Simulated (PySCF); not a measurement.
# SnH₄: a look at the electrons

For SnH₄, the scripts below localise its valence orbitals, analyse its density (charges, bond critical points, surface potential), compute its lowest excited states, measure its response to a uniform field and see where an electron leaves and enters.

The runs use PySCF 2.14.0; levels as typed in each script, gas phase, geometry from GFN2-xTB.

## (1) Starting geometry

SMILES `[SnH4]`, 5 atoms, charge 0, spin multiplicity 1.

Bond lengths: Sn1–H2 1.638 Å, Sn1–H3 1.638 Å, Sn1–H4 1.638 Å, Sn1–H5 1.638 Å. Angles: H2–Sn1–H3 109.5°, H2–Sn1–H4 109.5°, H2–Sn1–H5 109.5°, H3–Sn1–H4 109.5°, H3–Sn1–H5 109.5°, H4–Sn1–H5 109.5°.

Coordinates:

| atom | x (Å) | y (Å) | z (Å) |
| --- | --- | --- | --- |
| Sn1 | 0.0000 | 0.0000 | 0.0000 |
| H2 | -0.9460 | -1.2436 | -0.4929 |
| H3 | -0.9460 | 1.2436 | 0.4929 |
| H4 | 0.9462 | -0.4930 | 1.2435 |
| H5 | 0.9462 | 0.4930 | -1.2435 |

## (2) Localised orbitals (PBE/def2-tzvp)

input.py

```python
import numpy as np
from pyscf import gto, scf, dft, lo
from pyscf.data.elements import chemcore

def solve(mol, dm0=None, hcore=None):
    mf = (dft.UKS if mol.spin else dft.RKS)(mol, xc='pbe')
    mf.grids.level = 3
    mf = mf.density_fit(auxbasis='def2-universal-jkfit')
    mf.conv_tol, mf.max_cycle = 1e-8, 80
    if hcore is not None:
        mf.get_hcore = lambda *args: hcore
    mf.kernel(dm0)
    if not mf.converged:
        mf = mf.newton().run(mf.mo_coeff, mf.mo_occ, max_cycle=30)
    assert mf.converged, 'SCF not converged'
    return mf

mol = gto.M(atom='''
Sn    -0.00001     0.00000     0.00000
H     -0.94602    -1.24362    -0.49295
H     -0.94602     1.24363     0.49295
H      0.94620    -0.49301     1.24346
H      0.94620     0.49302    -1.24346
''', basis='def2-tzvp', ecp={'Sn': 'def2-tzvp'}, charge=0, spin=0, verbose=4)
mf = solve(mol)
occ_all = mf.mo_coeff[:, mf.mo_occ > 0]
occ = occ_all[:, chemcore(mol):]
pm = lo.PM(mol, occ, pop_method='meta_lowdin')
loc = pm.kernel()
for _ in range(5):
    new, stable = pm.stability_jacobi(return_status=True)
    if stable:
        break
    loc = pm.kernel(new)
fock, s = mf.get_fock(), mf.get_ovlp()
ortho = lo.orth_ao(mol, 'meta_lowdin')
labels = mol.ao_labels(fmt=None)
vir = loc[:, :0]
both = np.hstack([loc, vir])
p = (ortho.T @ s @ both) ** 2
pop = np.array([p[[l[0] == a for l in labels]].sum(0) for a in range(mol.natm)])
spd = np.array([[p[[l[0] == a and l[2][-1] == k for l in labels]].sum(0) for k in 'spd'] for a in range(mol.natm)])
eps = np.einsum('pi,pq,qi->i', both, fock, both)
for i in np.argsort(eps):
    top = np.argsort(-pop[:, i])[:3]
    print('%3d %s %9.4f Eh ' % (i + 1, 'occ' if i < loc.shape[1] else 'vir', eps[i]), '  '.join('%s%d %.3f' % (mol.atom_symbol(a), a + 1, pop[a, i]) for a in top))
np.savez('result.npz', c=both, nocc=loc.shape[1], pop=pop, spd=spd, eps=eps, e=mf.e_tot)
```

Launch:

```bash
> OMP_NUM_THREADS=1 python input.py
```

What it wrote:

```text
[ENV] PYSCF_TMPDIR <dir>
[ENV] PYSCF_MAX_MEMORY 1650
[INPUT] verbose = 4
[INPUT] num. atoms = 5
[INPUT] num. electrons = 26
[INPUT] charge = 0
[INPUT] spin (= nelec alpha-beta = 2S) = 0
[INPUT] symmetry False subgroup None
[INPUT] Mole.unit = angstrom
[INPUT] Symbol           X                Y                Z      unit          X                Y                Z       unit  Magmom
[INPUT]  1 Sn    -0.000010000000   0.000000000000   0.000000000000 AA   -0.000018897261   0.000000000000   0.000000000000 Bohr   0.0
[INPUT]  2 H     -0.946020000000  -1.243620000000  -0.492950000000 AA   -1.787718708361  -2.350101203032  -0.931540493104 Bohr   0.0
[INPUT]  3 H     -0.946020000000   1.243630000000   0.492950000000 AA   -1.787718708361   2.350120100293   0.931540493104 Bohr   0.0
[INPUT]  4 H      0.946200000000  -0.493010000000   1.243460000000 AA    1.788058859063  -0.931653876672   2.349798846852 Bohr   0.0
[INPUT]  5 H      0.946200000000   0.493020000000  -1.243460000000 AA    1.788058859063   0.931672773933  -2.349798846852 Bohr   0.0

nuclear repulsion = 29.6082245834535
number of shells = 32
number of NR pGTOs = 123
number of NR cGTOs = 74
basis = def2-tzvp
ecp = {'Sn': 'def2-tzvp'}

******** <class 'pyscf.df.df_jk.DFRKS'> ********
method = DFRKS
initial guess = minao
damping factor = 0
level_shift factor = 0
DIIS = <class 'pyscf.scf.diis.CDIIS'>
diis_start_cycle = 1
diis_space = 8
diis_damp = 0
SCF conv_tol = 1e-08
SCF conv_tol_grad = None
SCF max_cycles = 80
direct_scf = False
XC library pyscf.dft.libxc version 7.0.0
    S. Lehtola, C. Steigemann, M. J.T. Oliveira, and M. A.L. Marques.,  SoftwareX 7, 1–5 (2018)
XC functionals = pbe
    J. P. Perdew, K. Burke, and M. Ernzerhof.,  Phys. Rev. Lett. 77, 3865 (1996)
    J. P. Perdew, K. Burke, and M. Ernzerhof.,  Phys. Rev. Lett. 78, 1396 (1997)
    J. P. Perdew, K. Burke, and M. Ernzerhof.,  Phys. Rev. Lett. 77, 3865 (1996)
    J. P. Perdew, K. Burke, and M. Ernzerhof.,  Phys. Rev. Lett. 78, 1396 (1997)
radial grids:
    Treutler-Ahlrichs [JCP 102, 346 (1995); DOI:10.1063/1.469408] (M4) radial grids

becke partition: Becke, JCP 88, 2547 (1988); DOI:10.1063/1.454033
pruning grids: <function nwchem_prune at 0x7ed216b93600>
grids dens level: 3
symmetrized grids: False
atomic radii adjust function: <function treutler_atomic_radii_adjust at 0x7ed216b93ba0>
small_rho_cutoff = 0
Set gradient conv threshold to 0.0001
Initial guess from minao.
tot grids = 61192
init E= -179.822785056865
  HOMO = -0.810942884268677  LUMO = -0.435328446639553  gap/eV = 10.22099
cycle= 1 E= -215.197512249157  delta_E= -35.4  |g|= 2.83  |ddm|= 31.3
  HOMO = -0.0413608513840096  LUMO = 0.0999738059054991  gap/eV = 3.84591
cycle= 2 E= -211.379593264073  delta_E= 3.82  |g|= 6.35  |ddm|= 8.12
  HOMO = -0.281346752847219  LUMO = 0.0207887824722538  gap/eV = 8.22153
cycle= 3 E= -216.609896574208  delta_E= -5.23  |g|= 0.41  |ddm|= 3.41
  HOMO = -0.287572525164928  LUMO = 0.0114394171296882  gap/eV = 8.13653
cycle= 4 E= -216.640793138933  delta_E= -0.0309  |g|= 0.0415  |ddm|= 0.564
  HOMO = -0.293398787500496  LUMO = 0.00921334464762825  gap/eV = 8.23450
cycle= 5 E= -216.641394861496  delta_E= -0.000602  |g|= 0.0156  |ddm|= 0.0854
  HOMO = -0.294512159268678  LUMO = 0.00833782061105677  gap/eV = 8.24097
cycle= 6 E= -216.641462596349  delta_E= -6.77e-05  |g|= 0.000688  |ddm|= 0.028
  HOMO = -0.294179186834748  LUMO = 0.00853277841571166  gap/eV = 8.23721
cycle= 7 E= -216.641462818669  delta_E= -2.22e-07  |g|= 0.000107  |ddm|= 0.0016
  HOMO = -0.294208772344287  LUMO = 0.00851312005356912  gap/eV = 8.23748
cycle= 8 E= -216.641462823926  delta_E= -5.26e-09  |g|= 1.14e-05  |ddm|= 0.000263
  HOMO = -0.294209436741394  LUMO = 0.00851388916795518  gap/eV = 8.23752
Extra cycle  E= -216.641462823916  delta_E= 1.03e-11  |g|= 1.3e-05  |ddm|= 1.76e-05
converged SCF energy = -216.641462823916

******** <class 'pyscf.lo.pipek.PipekMezey'> ********
conv_tol = 1e-06
conv_tol_grad = None
max_cycle = 100
max_stepsize = 0.05
max_iters = 20
kf_interval = 5
kf_trust_region = 5
ah_start_tol = 1000000000.0
ah_start_cycle = 1
ah_level_shift = 0
ah_conv_tol = 1e-12
ah_lindep = 1e-14
ah_max_cycle = 40
ah_trust_region = 3
init_guess = atomic
algorithm = ciah
pop_method = meta_lowdin
exponent = 2
Set conv_tol_grad to 0.000316228
Init f(x)= 7.2546199096422  |g|= 0.168054
macro= 1  f(x)= 7.2576329550006  delta_f= 0.00301305  |g|= 0.00623567  3 KF 9 Hx
macro= 2  f(x)= 7.2576657056606  delta_f= 3.27507e-05  |g|= 0.000753805  3 KF 10 Hx
macro= 3  f(x)= 7.2576691004974  delta_f= 3.39484e-06  |g|= 0.00115154  3 KF 17 Hx
macro= 4  f(x)= 7.2576690981207  delta_f= -2.37677e-09  |g|= 0.000865889  1 KF 5 Hx
macro= 5  f(x)= 7.2576691011368  delta_f= 3.01618e-09  |g|= 4.06492e-05  1 KF 2 Hx
macro X = 5  f(x)= 7.2576691011368  |g|= 4.06492e-05  10 intor 11 KF 43 Hx
Rotating orbital pair (4,2) by 0.25 Pi. delta_f= 0.00086261301724799
Rotating orbital pair (2,0) by 0.25 Pi. delta_f= 0.00061959442028359

******** <class 'pyscf.lo.pipek.PipekMezey'> ********
conv_tol = 1e-06
conv_tol_grad = None
max_cycle = 100
max_stepsize = 0.05
max_iters = 20
kf_interval = 5
kf_trust_region = 5
ah_start_tol = 1000000000.0
ah_start_cycle = 1
ah_level_shift = 0
ah_conv_tol = 1e-12
ah_lindep = 1e-14
ah_max_cycle = 40
ah_trust_region = 3
init_guess = atomic
algorithm = ciah
pop_method = meta_lowdin
exponent = 2
Set conv_tol_grad to 0.000316228
Init f(x)= 7.2591513085744  |g|= 0.000461839
macro= 1  f(x)= 7.2591513547774  delta_f= 4.6203e-08  |g|= 0.000461839  1 KF 2 Hx
macro= 2  f(x)= 7.2591513547774  delta_f= -3.55271e-15  |g|= 5.56547e-06  1 KF 1 Hx
macro X = 2  f(x)= 7.2591513547774  |g|= 5.56547e-06  4 intor 2 KF 3 Hx
PipekMezey is stable in the Jacobi stability analysis
  2 occ   -0.9326 Eh  Sn1 1.000  H2 0.000  H3 0.000
  4 occ   -0.9278 Eh  Sn1 0.996  H2 0.001  H3 0.001
  5 occ   -0.9278 Eh  Sn1 0.996  H4 0.001  H5 0.001
  1 occ   -0.9080 Eh  Sn1 0.959  H5 0.026  H2 0.012
  3 occ   -0.9080 Eh  Sn1 0.959  H4 0.026  H3 0.012
  6 occ   -0.3599 Eh  H4 0.747  Sn1 0.225  H3 0.010
  9 occ   -0.3599 Eh  H5 0.747  Sn1 0.225  H2 0.010
  7 occ   -0.3509 Eh  H2 0.748  Sn1 0.223  H3 0.010
  8 occ   -0.3509 Eh  H3 0.748  Sn1 0.223  H2 0.010
```

Run time: 3.1 s. Hardware: 1 thread of Intel Xeon 6975P-C (Granite Rapids), shared host; peak memory 0.3 GiB.

## (3) Density, bond paths and surface potential (HF/def2-svpd)

input.py

```python
import numpy as np
from pyscf import gto, scf, dft
from pyscf.scf import atom_ks, atom_hf
from scipy.linalg import block_diag

def solve(mol, dm0=None, hcore=None):
    mf = scf.UHF(mol) if mol.spin else scf.RHF(mol)
    mf = mf.density_fit(auxbasis='def2-universal-jkfit')
    mf.conv_tol, mf.max_cycle = 1e-8, 80
    if hcore is not None:
        mf.get_hcore = lambda *args: hcore
    mf.kernel(dm0)
    if not mf.converged:
        mf = mf.newton().run(mf.mo_coeff, mf.mo_occ, max_cycle=30)
    assert mf.converged, 'SCF not converged'
    return mf

mol = gto.M(atom='''
Sn    -0.00001     0.00000     0.00000
H     -0.94602    -1.24362    -0.49295
H     -0.94602     1.24363     0.49295
H      0.94620    -0.49301     1.24346
H      0.94620     0.49302    -1.24346
''', basis='def2-svpd', ecp={'Sn': 'def2-svpd'}, charge=0, spin=0, verbose=4)
mf = solve(mol)
mf.analyze()
# spherically averaged free atoms, for the promolecule
atm = scf.atom_hf.get_atm_nrhf(mol)
pro = block_diag(*[(atm[a[0]][2] * atm[a[0]][3]) @ atm[a[0]][2].T for a in mol._atom])
np.savez('result.npz', e=mf.e_tot, c=mf.mo_coeff, occ=mf.mo_occ, eps=mf.mo_energy, pro=pro, dip=mf.dip_moment(verbose=0), s2=mf.spin_square()[0])
```

Launch:

```bash
> OMP_NUM_THREADS=1 python input.py
```

What it wrote:

```text
[ENV] PYSCF_TMPDIR <dir>
[ENV] PYSCF_MAX_MEMORY 1650
[INPUT] verbose = 4
[INPUT] num. atoms = 5
[INPUT] num. electrons = 26
[INPUT] charge = 0
[INPUT] spin (= nelec alpha-beta = 2S) = 0
[INPUT] symmetry False subgroup None
[INPUT] Mole.unit = angstrom
[INPUT] Symbol           X                Y                Z      unit          X                Y                Z       unit  Magmom
[INPUT]  1 Sn    -0.000010000000   0.000000000000   0.000000000000 AA   -0.000018897261   0.000000000000   0.000000000000 Bohr   0.0
[INPUT]  2 H     -0.946020000000  -1.243620000000  -0.492950000000 AA   -1.787718708361  -2.350101203032  -0.931540493104 Bohr   0.0
[INPUT]  3 H     -0.946020000000   1.243630000000   0.492950000000 AA   -1.787718708361   2.350120100293   0.931540493104 Bohr   0.0
[INPUT]  4 H      0.946200000000  -0.493010000000   1.243460000000 AA    1.788058859063  -0.931653876672   2.349798846852 Bohr   0.0
[INPUT]  5 H      0.946200000000   0.493020000000  -1.243460000000 AA    1.788058859063   0.931672773933  -2.349798846852 Bohr   0.0

nuclear repulsion = 29.6082245834535
number of shells = 28
number of NR pGTOs = 107
number of NR cGTOs = 64
basis = def2-svpd
ecp = {'Sn': 'def2-svpd'}

******** <class 'pyscf.df.df_jk.DFRHF'> ********
method = DFRHF
initial guess = minao
damping factor = 0
level_shift factor = 0
DIIS = <class 'pyscf.scf.diis.CDIIS'>
diis_start_cycle = 1
diis_space = 8
diis_damp = 0
SCF conv_tol = 1e-08
SCF conv_tol_grad = None
SCF max_cycles = 80
direct_scf = False
Set gradient conv threshold to 0.0001
[... 1 set-up line as earlier in the session ...]
******** <class 'pyscf.df.df.DF'> ********
auxbasis = def2-universal-jkfit
init E= -191.522669791057
  HOMO = -0.933631119908724  LUMO = -0.381008307050982  gap/eV = 15.03763
cycle= 1 E= -215.019612200632  delta_E= -23.5  |g|= 1.66  |ddm|= 6.46
  HOMO = -0.31890722418196  LUMO = 0.0752044673266647  gap/eV = 10.72433
cycle= 2 E= -215.557697742289  delta_E= -0.538  |g|= 0.706  |ddm|= 4.08
  HOMO = -0.437683070413298  LUMO = 0.0636473546232335  gap/eV = 13.64190
cycle= 3 E= -215.626307198108  delta_E= -0.0686  |g|= 0.037  |ddm|= 0.638
  HOMO = -0.451665052589899  LUMO = 0.0631199235261093  gap/eV = 14.00801
cycle= 4 E= -215.627050076653  delta_E= -0.000743  |g|= 0.0104  |ddm|= 0.103
  HOMO = -0.452513696254931  LUMO = 0.0631618332393904  gap/eV = 14.03225
cycle= 5 E= -215.627124087589  delta_E= -7.4e-05  |g|= 0.00078  |ddm|= 0.0399
  HOMO = -0.452435416617997  LUMO = 0.0631873121616504  gap/eV = 14.03081
cycle= 6 E= -215.627124724766  delta_E= -6.37e-07  |g|= 8.86e-05  |ddm|= 0.00282
  HOMO = -0.452441439326664  LUMO = 0.0631822711042425  gap/eV = 14.03084
cycle= 7 E= -215.627124731909  delta_E= -7.14e-09  |g|= 1.13e-05  |ddm|= 0.000322
  HOMO = -0.452442056181089  LUMO = 0.0631819873905251  gap/eV = 14.03084
Extra cycle  E= -215.627124731988  delta_E= -7.84e-11  |g|= 3.33e-06  |ddm|= 3.52e-05
converged SCF energy = -215.627124731988
**** SCF Summaries ****
Total Energy =                        -215.627124731987777
Nuclear Repulsion Energy =              29.608224583453513
One-electron Energy =                 -437.234836949297915
Two-electron Energy =                  191.999487633856631
Two-electron Coulomb Energy =          210.562502309233395
DFT Exchange-Correlation Energy =      -18.563014675376763
HOMO-LUMO gap [eV] =                    14.030844890820493
**** MO energy ****
MO #1   energy= -5.85753753163165  occ= 2
MO #2   energy= -4.04651295973867  occ= 2
MO #3   energy= -4.04651235091335  occ= 2
MO #4   energy= -4.04651130007235  occ= 2
MO #5   energy= -1.31707281164178  occ= 2
MO #6   energy= -1.31707100413047  occ= 2
MO #7   energy= -1.31706994801298  occ= 2
MO #8   energy= -1.30879265505059  occ= 2
MO #9   energy= -1.30879000112585  occ= 2
MO #10  energy= -0.694641750600847 occ= 2
MO #11  energy= -0.452495382866782 occ= 2
MO #12  energy= -0.4524718340593   occ= 2
MO #13  energy= -0.452442056181089 occ= 2
MO #14  energy= 0.0631819873905251 occ= 0
MO #15  energy= 0.116102270993117  occ= 0
MO #16  energy= 0.116116996995733  occ= 0
MO #17  energy= 0.116132877228705  occ= 0
MO #18  energy= 0.14037759384593   occ= 0
MO #19  energy= 0.140383908121951  occ= 0
MO #20  energy= 0.194895597215312  occ= 0
MO #21  energy= 0.194901518584512  occ= 0
MO #22  energy= 0.194910889244539  occ= 0
MO #23  energy= 0.220081499606638  occ= 0
MO #24  energy= 0.279753181833641  occ= 0
MO #25  energy= 0.279766113856876  occ= 0
MO #26  energy= 0.27978312550351   occ= 0
MO #27  energy= 0.339155440392659  occ= 0
MO #28  energy= 0.363211407233329  occ= 0
MO #29  energy= 0.363217038704362  occ= 0
MO #30  energy= 0.363231392529117  occ= 0
MO #31  energy= 0.372672513717764  occ= 0
MO #32  energy= 0.372698472043758  occ= 0
MO #33  energy= 0.483714418159315  occ= 0
MO #34  energy= 0.483717248963549  occ= 0
MO #35  energy= 0.48372409475433   occ= 0
MO #36  energy= 0.569495426451724  occ= 0
MO #37  energy= 0.585074425851642  occ= 0
MO #38  energy= 0.585107095654652  occ= 0
MO #39  energy= 0.585122561628122  occ= 0
MO #40  energy= 0.776418515770299  occ= 0
MO #41  energy= 0.77643846355611   occ= 0
MO #42  energy= 0.776462641357523  occ= 0
MO #43  energy= 0.810229750575323  occ= 0
MO #44  energy= 0.810302516796213  occ= 0
MO #45  energy= 1.13841445699015   occ= 0
MO #46  energy= 1.16653123161254   occ= 0
MO #47  energy= 1.16658218075197   occ= 0
MO #48  energy= 1.16660992956643   occ= 0
MO #49  energy= 1.85720095455021   occ= 0
MO #50  energy= 1.85720477129291   occ= 0
MO #51  energy= 1.85721220847261   occ= 0
MO #52  energy= 1.98476366048278   occ= 0
MO #53  energy= 1.98480062166774   occ= 0
MO #54  energy= 1.98481749605052   occ= 0
MO #55  energy= 2.05177408263732   occ= 0
MO #56  energy= 2.05186924091328   occ= 0
MO #57  energy= 2.07797569620766   occ= 0
MO #58  energy= 2.2753788298936    occ= 0
MO #59  energy= 2.27545244180896   occ= 0
MO #60  energy= 2.27557212305662   occ= 0
MO #61  energy= 16.2830800307611   occ= 0
MO #62  energy= 16.283285049426    occ= 0
MO #63  energy= 16.2835145741992   occ= 0
MO #64  energy= 52.8088572835517   occ= 0
 ** Mulliken pop on meta-lowdin orthogonal AOs  **
 ** Mulliken pop  **
pop of  0 Sn 4s           1.79119
pop of  0 Sn 5s           1.07148
pop of  0 Sn 6s           0.00656
pop of  0 Sn 7s           0.04695
pop of  0 Sn 8s           0.06800
pop of  0 Sn 4px          0.02518
pop of  0 Sn 4py          0.39891
pop of  0 Sn 4pz          0.39891
pop of  0 Sn 5px          1.83458
pop of  0 Sn 5py          1.60438
pop of  0 Sn 5pz          1.60432
pop of  0 Sn 6px          0.12155
pop of  0 Sn 6py          0.09713
pop of  0 Sn 6pz          0.08942
pop of  0 Sn 7px          0.10115
pop of  0 Sn 7py          0.03090
pop of  0 Sn 7pz          0.02979
pop of  0 Sn 4dxy         1.74418
pop of  0 Sn 4dyz         1.74275
pop of  0 Sn 4dz^2        1.75480
pop of  0 Sn 4dxz         1.73745
pop of  0 Sn 4dx2-y2      1.99894
pop of  0 Sn 5dxy         0.08295
pop of  0 Sn 5dyz         0.08409
pop of  0 Sn 5dz^2        0.07699
pop of  0 Sn 5dxz         0.08832
pop of  0 Sn 5dx2-y2      0.00423
pop of  0 Sn 6dxy         0.13429
pop of  0 Sn 6dyz         0.13833
pop of  0 Sn 6dz^2        0.10627
pop of  0 Sn 6dxz         0.15325
pop of  0 Sn 6dx2-y2      0.00104
pop of  1 H 1s            1.57692
pop of  1 H 2s            0.03886
pop of  1 H 2px           0.02156
pop of  1 H 2py           0.02324
pop of  1 H 2pz           0.01201
pop of  1 H 3px           0.00762
pop of  1 H 3py           0.00822
pop of  1 H 3pz           0.00637
pop of  2 H 1s            1.57692
pop of  2 H 2s            0.03886
pop of  2 H 2px           0.02156
pop of  2 H 2py           0.02324
pop of  2 H 2pz           0.01201
pop of  2 H 3px           0.00762
pop of  2 H 3py           0.00822
pop of  2 H 3pz           0.00637
pop of  3 H 1s            1.58001
pop of  3 H 2s            0.04203
pop of  3 H 2px           0.02721
pop of  3 H 2py           0.01545
pop of  3 H 2pz           0.03167
pop of  3 H 3px           0.00836
pop of  3 H 3py           0.00717
pop of  3 H 3pz           0.00915
pop of  4 H 1s            1.58001
pop of  4 H 2s            0.04203
pop of  4 H 2px           0.02721
pop of  4 H 2py           0.01545
pop of  4 H 2pz           0.03167
pop of  4 H 3px           0.00836
pop of  4 H 3py           0.00717
pop of  4 H 3pz           0.00915
 ** Mulliken atomic charges  **
charge of    0Sn =      2.83173
charge of    1H =     -0.69481
charge of    2H =     -0.69481
charge of    3H =     -0.72106
charge of    4H =     -0.72106
Dipole moment(X, Y, Z, Debye): -0.00053, -0.00003,  0.00000
Spherically averaged atomic HF for {'Sn', 'H'}

******** <class 'pyscf.scf.atom_hf.AtomSphAverageRHF'> ********
method = AtomSphAverageRHF
initial guess = minao
damping factor = 0
level_shift factor = 0
DIIS = <class 'pyscf.scf.diis.CDIIS'>
diis_start_cycle = 1
diis_space = 8
diis_damp = 0
SCF conv_tol = 1e-09
SCF conv_tol_grad = None
SCF max_cycles = 50
direct_scf = True
direct_scf_tol = 1e-13
atom = Sn
Set gradient conv threshold to 3.16228e-05
init E= -190.034330239005
cycle= 1 E= -212.714788089869  delta_E= -22.7  |g|=    0  |ddm|=  6.1
cycle= 2 E= -213.104754782782  delta_E= -0.39  |g|=    0  |ddm|= 3.77
cycle= 3 E= -213.141147736139  delta_E= -0.0364  |g|=    0  |ddm|= 0.583
cycle= 4 E= -213.141251693145  delta_E= -0.000104  |g|=    0  |ddm|= 0.0628
cycle= 5 E= -213.141260206451  delta_E= -8.51e-06  |g|=    0  |ddm|= 0.0197
cycle= 6 E= -213.141260225861  delta_E= -1.94e-08  |g|=    0  |ddm|= 0.000843
cycle= 7 E= -213.141260225917  delta_E= -5.58e-11  |g|=    0  |ddm|= 8.98e-05
Extra cycle  E= -213.141260225918  delta_E= -5.68e-13  |g|=    0  |ddm|= 3.86e-06
Atomic HF for atom  Sn  converged. SCF energy = -213.141260225918

******** 1 electron system ********
Atomic HF for atom  H  converged. SCF energy = -0.499278405714347
```

It took 0.7 s on 1 thread of Intel Xeon 6975P-C (Granite Rapids), shared host; peak memory 0.17 GiB.

The free atoms at the end serve only for the promolecule density; their printed energies are not used.

## (4) What the saved matrices give

Deformation density: the molecule less spherical free atoms.

Sn1–H2 and Sn1–H3: +0.19 e/Å³ at the bond critical point (bond length 1.64 Å). In all, 1.0 electrons are displaced relative to the promolecule.

The highest Hirshfeld charge is on Sn1 (+0.41 e), the lowest on H2, H3, H4 and H5 (−0.10 e).

Topology of the density (QTAIM).

5 nuclei, 4 bond, 0 ring and 0 cage critical points: 5 − 4 + 0 − 0 = 1, as the Poincaré–Hopf relation requires.

| bond | length (Å) | ρ (a.u.) | ∇²ρ (a.u.) | ε | H (a.u.) |
| --- | --- | --- | --- | --- | --- |
| Sn1–H2 (×4) | 1.638 | 0.122 | +0.22 | 0.00 | −0.056 |

Polar or intermediate (positive Laplacian, negative energy density H): ρ = 0.122, ∇²ρ = +0.22, H = −0.056 a.u.

On the 0.001 a.u. surface of the density.

The lowest local ionisation energy is 12.9 eV, 1.5 Å from H4, and at symmetry-equivalent points. For comparison, the highest occupied orbital lies at −12.3 eV.

(Part 1 of 4 ends here.)
